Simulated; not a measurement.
**MgCdS2 under changes of volume**

One of the cells (19.521 Å³/atom); the others are scaled copies at fixed shape and fractional positions:

```
Cd S Mg
1.0
     3.80768    0.00000    0.00000
     0.00000    3.80768    0.00000
     0.00000    0.00000    5.38570
Cd S Mg
1 2 1
Direct
  0.00000 0.00000 0.00000
  0.50000 0.50000 0.00000
  0.00000 0.00000 0.50000
  0.50000 0.50000 0.50000
```

The cell comes from a database or a generator and needn't be the stable form of this composition.

- Program: an electronic-structure code
- Functional: LDA
- Potentials or basis: built-in PAW
- Cutoff: 420 eV (not typed: the program's choice for these potentials)
- k mesh: 7 × 7 × 5
- Occupations: fermi-dirac, width 0.05 eV
- Spin: no spin polarisation

```csv
volume (Å³/atom),energy over the lowest point (meV/atom),pressure (GPa),gap on the mesh (eV)
18.350,0.00,-1.0,0.54
18.740,4.43,-2.6,0.54
19.131,12.75,-4.1,0.54
19.521,24.52,-5.5,0.53
19.911,39.36,-6.7,0.49
20.302,?,?,?
20.692,76.93,-8.7,0.42
```

Question: What does the run at 20.302 Å³/atom give?

Answer: Energy over the lowest point 56.93 meV/atom; pressure -7.7 GPa; gap on the mesh 0.46 eV.

Worked out: A Birch-Murnaghan fit of order 3 (a polynomial in V^(-2/3)) to the other rows has its minimum at 18.15 Å³/atom, just outside them, with B0 = V·E''(V) = 89 GPa and B' = 4.5 at fixed shape and positions, which overstates the stiffness. It gives 56.96 meV/atom at 20.302 Å³/atom, against the run's 56.93, and -dE/dV = -7.7 GPa, against -7.7. A parabola through the other rows of the gap, of slope -2.04 eV per unit of ln V there, gives 0.46 eV, against the run's 0.46.

Energies are extrapolated to zero smearing.

Caveats: odd divisions of the mesh miss points on the zone boundary, where band edges often lie, so the gap on the mesh can be too wide; the PAW data sets come from PBE, with cores solved anew for the run's functional, which leaves a small shift of forces and pressure.

A mesh can miss the band edges. Spin-orbit coupling on Cd is left out.

Time and hardware: 7 timed runs behind this (LDA single point; inputs of 4 atoms) took 1.6 to 2.5 s of wall time each (median 1.9 s), on 2 threads of Arm Neoverse V2. Launch command: `dft run input.yaml --threads 2 --pin off --max-ram 5632MiB --backend cpu --events-out ev --progress --plain --runs-dir out`. The hosts were shared with other jobs. The program was a development build.
